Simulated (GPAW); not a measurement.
# NbTe2 (P-3m1) in GPAW: further runs, part 2 of 2

GPAW 26.7.0.

**3. Relaxation of cell and atoms, PBEsol, target pressure 2 GPa, at which the enthalpy is minimised**

The input, run.py:

```python
from ase import Atoms
from ase.filters import FrechetCellFilter
from ase.io import write
from ase.optimize import BFGS
from ase.units import GPa
from gpaw import GPAW, PW, setup_paths

setup_paths.insert(0, '.')

atoms = Atoms(['Te', 'Te', 'Nb'],
              cell=[[3.7204640793, 0.0, 0.0],
                    [-1.8602320396, 3.2220164065, 0.0],
                    [0.0, 0.0, 7.1482664684]],
              scaled_positions=[[0.3333333333, 0.6666666667, 0.25436777],
                                [0.6666666667, 0.3333333333, 0.74563223],
                                [0.0, 0.0, 0.0]],
              pbc=True)

calc = GPAW(mode=PW(600),
            xc='PBEsol',
            kpts={'size': (6, 6, 3), 'gamma': True},
            occupations={'name': 'fermi-dirac', 'width': 0.05},
            nbands=25,
            convergence={'density': 1e-05, 'forces': 0.0001},
            maxiter=150,
            txt='gpaw.txt')
atoms.calc = calc
opt = BFGS(FrechetCellFilter(atoms, scalar_pressure=2 * GPa), trajectory='relax.traj', logfile='-')
done = opt.run(fmax=0.02, steps=60)
calc.write('gs.gpw')
write('result.traj', atoms)
print('Converged:', done)
print('Cell:', atoms.cell.cellpar().round(4))
print('Volume:', round(atoms.get_volume(), 4))
print(atoms.get_scaled_positions().round(5))
```

Potentials or basis: PAW data sets generated in the run's folder for this functional, pw.

On the command line:

```sh
$ gpaw-setup -f PBEsol Nb Te
$ OMP_NUM_THREADS=1 python run.py
```

It converged, with:

```
Free energy                                            : -19.6311 eV
Relaxed volume                                         : 24.15 Å³/atom
Relaxed cell                                           : a = 3.589 Å, b = 3.589 Å, c = 6.494 Å, α = 90.00°, β = 90.00°, γ = 120.00°
Space group after relaxing (to 0.05 Å)                 : P-3m1 (No. 164)
Energy change on relaxing (the enthalpy is what falls) : -31.7 meV/atom
Ionic steps                                            : 11
Pressure after relaxing                                : 2.0 GPa
Largest force after relaxing                           : 0.022 eV/Å
Band gap on the k mesh                                 : none (metal or under the smearing width)
```

Forces on the atoms (eV/Å):
```
Te   0.000  0.000  0.022
Te   0.000  0.000 -0.022
Nb   0.000  0.000  0.000
```

Stress tensor (GPa, compression positive):
```
1.91 0.00 0.00
0.00 1.91 0.00
0.00 0.00 2.09
```

Step by step:
```tsv
step	energy change (eV)	largest force (eV/Å)	pressure (GPa)	volume (Å³)
1	0.0000	0.1899	-3.99	85.69
2	-0.0291	0.0044	-2.83	84.39
3	-0.0497	0.7334	2.12	79.41
4	-0.0586	0.6815	2.14	78.94
5	-0.0744	0.0170	2.04	74.87
6	-0.0860	0.0800	1.72	75.54
7	-0.0906	0.1041	1.64	75.65
8	-0.1078	0.1780	1.35	75.30
9	-0.1060	0.1568	1.50	73.92
10	-0.0947	0.0577	1.94	72.51
11	-0.0952	0.0218	1.97	72.45
```

Final structure:
```
Te Nb
1.0
     3.58934    0.00000    0.00000
    -1.79467    3.10846    0.00000
     0.00000    0.00000    6.49355
Te Nb
2 1
Direct
  0.33333 0.66667 0.28155
  0.66667 0.33333 0.71845
  0.00000 0.00000 0.00000
```

Levels at points of the mesh, in eV from the Fermi level:
| k point | band 9 | band 10 | band 11 | band 12 | band 13 | band 14 | band 15 | band 16 | band 17 | band 18 |
| --- | --- | --- | --- | --- | --- | --- | --- | --- | --- | --- |
| (0.00, 0.00, 0.00) | -2.23 | -0.85 | 0.01 | 0.01 | 0.19 | 1.28 | 1.28 | 3.36 | 3.36 | 5.20 |
| (0.50, 0.50, 0.00) | -3.48 | -3.12 | -2.44 | -1.25 | -0.89 | 1.64 | 1.85 | 3.00 | 4.25 | 5.02 |

Caveat: the real-space grid changes only in steps as the cell moves; the volume moved by over 15 % at a fixed basis, so the end points are rough; this functional lacks dispersion, which binds the layers, so the pressure and a relaxed spacing across them are unreliable. Spin-orbit coupling is left out, which matters for the levels of Te.

**4. Relaxation of cell and atoms, PBEsol, target pressure 5 GPa, at which the enthalpy is minimised**

Changes to run.py since step 3:

```diff
@@ -27,3 +27,3 @@
 atoms.calc = calc
-opt = BFGS(FrechetCellFilter(atoms, scalar_pressure=2 * GPa), trajectory='relax.traj', logfile='-')
+opt = BFGS(FrechetCellFilter(atoms, scalar_pressure=5 * GPa), trajectory='relax.traj', logfile='-')
 done = opt.run(fmax=0.02, steps=60)
```

On the command line:

```sh
$ gpaw-setup -f PBEsol Nb Te
$ OMP_NUM_THREADS=1 python run.py
```

Results (log left out):

```yaml
Free_energy: -19.5653 eV
Relaxed_volume: 23.11 Å³/atom
Relaxed_cell: a = 3.547 Å, b = 3.547 Å, c = 6.362 Å, α = 90.00°, β = 90.00°, γ = 120.00°
Space_group_after_relaxing_to_0.05_Å: P-3m1 (No. 164)
Energy_change_on_relaxing_the_enthalpy_is_what_falls: -9.7 meV/atom
Ionic_steps: 10
Pressure_after_relaxing: 5.0 GPa
Largest_force_after_relaxing: 0.007 eV/Å
Band_gap_on_the_k_mesh: none (metal or under the smearing width)
```

Forces on the atoms (eV/Å):
```
Te   0.000  0.000  0.007
Te   0.000  0.000 -0.007
Nb   0.000  0.000  0.000
```

Step by step:
```
step  energy change (eV)  largest force (eV/Å)  pressure (GPa)  volume (Å³)
   1              0.0000                0.1899           -3.99        85.69
   2             -0.0394                0.0955           -2.28        83.75
   3              0.0081                1.1971            5.57        76.46
   4             -0.0104                1.0763            5.37        75.96
   5              0.0320                0.0286            5.73        70.31
   6             -0.0275                0.0891            4.54        71.82
   7             -0.0338                0.1033            4.48        71.82
   8             -0.0439                0.0550            4.62        69.83
   9             -0.0271                0.0024            5.02        69.27
  10             -0.0292                0.0073            5.01        69.33
```

Final structure:
```xyz
3
Lattice="3.5474 0.0000 0.0000 -1.7737 3.0721 0.0000 0.0000 0.0000 6.3615" Properties=species:S:1:pos:R:3 pbc="T T T"
Te    0.0000    2.0481    1.8302
Te    1.7737    1.0240    4.5313
Nb    0.0000    0.0000    0.0000
```

Levels at points of the mesh, in eV from the Fermi level:
```csv
k point,band 9,band 10,band 11,band 12,band 13,band 14,band 15,band 16,band 17,band 18
"(0.00, 0.00, 0.00)",-2.24,-0.97,0.01,0.01,0.45,1.40,1.40,3.30,3.30,5.19
"(0.50, 0.50, 0.00)",-3.58,-3.22,-2.45,-1.39,-0.95,1.74,1.86,3.14,4.42,5.08
```

Caveat: the real-space grid changes only in steps as the cell moves; the volume moved by over 15 % at a fixed basis, so the end points are rough; this functional lacks dispersion, which binds the layers, so the pressure and a relaxed spacing across them are unreliable.

**5. Relaxation of cell and atoms, PBEsol, target pressure 10 GPa, at which the enthalpy is minimised**

Changes to run.py since step 4:

```diff
@@ -27,3 +27,3 @@
 atoms.calc = calc
-opt = BFGS(FrechetCellFilter(atoms, scalar_pressure=5 * GPa), trajectory='relax.traj', logfile='-')
+opt = BFGS(FrechetCellFilter(atoms, scalar_pressure=10 * GPa), trajectory='relax.traj', logfile='-')
 done = opt.run(fmax=0.02, steps=60)
```

On the command line:

```sh
$ gpaw-setup -f PBEsol Nb Te
$ OMP_NUM_THREADS=1 python run.py
```

The run converged. Its results:

```yaml
Free_energy: -19.4020 eV
Relaxed_volume: 21.92 Å³/atom
Relaxed_cell: a = 3.491 Å, b = 3.491 Å, c = 6.233 Å, α = 90.00°, β = 90.00°, γ = 120.00°
Space_group_after_relaxing_to_0.05_Å: P-3m1 (No. 164)
Energy_change_on_relaxing_the_enthalpy_is_what_falls: +44.7 meV/atom
Ionic_steps: 11
Pressure_after_relaxing: 10.0 GPa
Largest_force_after_relaxing: 0.008 eV/Å
Band_gap_on_the_k_mesh: none (metal or under the smearing width)
```

Forces on the atoms (eV/Å):
```
Te   0.000  0.000  0.008
Te   0.000  0.000 -0.008
Nb   0.000  0.000  0.000
```

Step by step:
| step | energy change (eV) | largest force (eV/Å) | pressure (GPa) | volume (Å³) |
| --- | --- | --- | --- | --- |
| 1 | 0.0000 | 0.1899 | -3.99 | 85.69 |
| 2 | -0.0513 | 0.2516 | -1.31 | 82.69 |
| 3 | 0.2017 | 1.9503 | 11.74 | 72.26 |
| 4 | 0.1432 | 1.6644 | 10.81 | 71.90 |
| 5 | 0.2702 | 0.0927 | 11.23 | 65.75 |
| 6 | 0.1500 | 0.0963 | 9.54 | 67.30 |
| 7 | 0.1250 | 0.1237 | 9.23 | 67.48 |
| 8 | 0.0627 | 0.1241 | 8.36 | 67.15 |
| 9 | 0.1251 | 0.0389 | 9.49 | 65.98 |
| 10 | 0.1241 | 0.0236 | 9.75 | 65.93 |
| 11 | 0.1342 | 0.0082 | 9.97 | 65.77 |

Final structure:
```xyz
3
Lattice="3.4907 0.0000 0.0000 -1.7453 3.0230 0.0000 0.0000 0.0000 6.2326" Properties=species:S:1:pos:R:3 pbc="T T T"
Te    0.0000    2.0153    1.8301
Te    1.7453    1.0077    4.4025
Nb    0.0000    0.0000    0.0000
```

Levels at points of the mesh, in eV from the Fermi level:
```tsv
k point	band 10	band 11	band 12	band 13	band 14	band 15
(0.00, 0.00, 0.00)	-1.13	0.03	0.03	0.73	1.57	1.57
(0.50, 0.50, 0.00)	-3.31	-2.47	-1.55	-1.02	1.88	1.91
```

Caveat: the real-space grid changes only in steps as the cell moves; the volume moved by over 15 % at a fixed basis, so the end points are rough; this functional lacks dispersion, which binds the layers, so the pressure and a relaxed spacing across them are unreliable.

**6. Overview**

```tsv
cell	target pressure	gap on the mesh (eV)	pressure (GPa)	largest force (eV/Å)
relaxed	-	none	0.0	-
relaxed to 2 GPa	2 GPa	none	2.0	0.02
relaxed to 5 GPa	5 GPa	none	5.0	0.01
relaxed to 10 GPa	10 GPa	none	10.0	0.01
```

Alike in all rows: task relaxation of cell and atoms; level PBEsol; potentials or basis PAW data sets generated in the run's folder for this functional, pw; no spin polarisation; k mesh 6 × 6 × 3; cutoff (eV) 600; smearing fermi-dirac 0.05 eV.

Caveats: the real-space grid changes only in steps as the cell moves; this functional lacks dispersion, which binds the layers, so the pressure and a relaxed spacing across them are unreliable; the volume moved by over 15 % at a fixed basis, so the end points are rough (some runs).

Absolute energies hang on the potentials; compare differences alone.
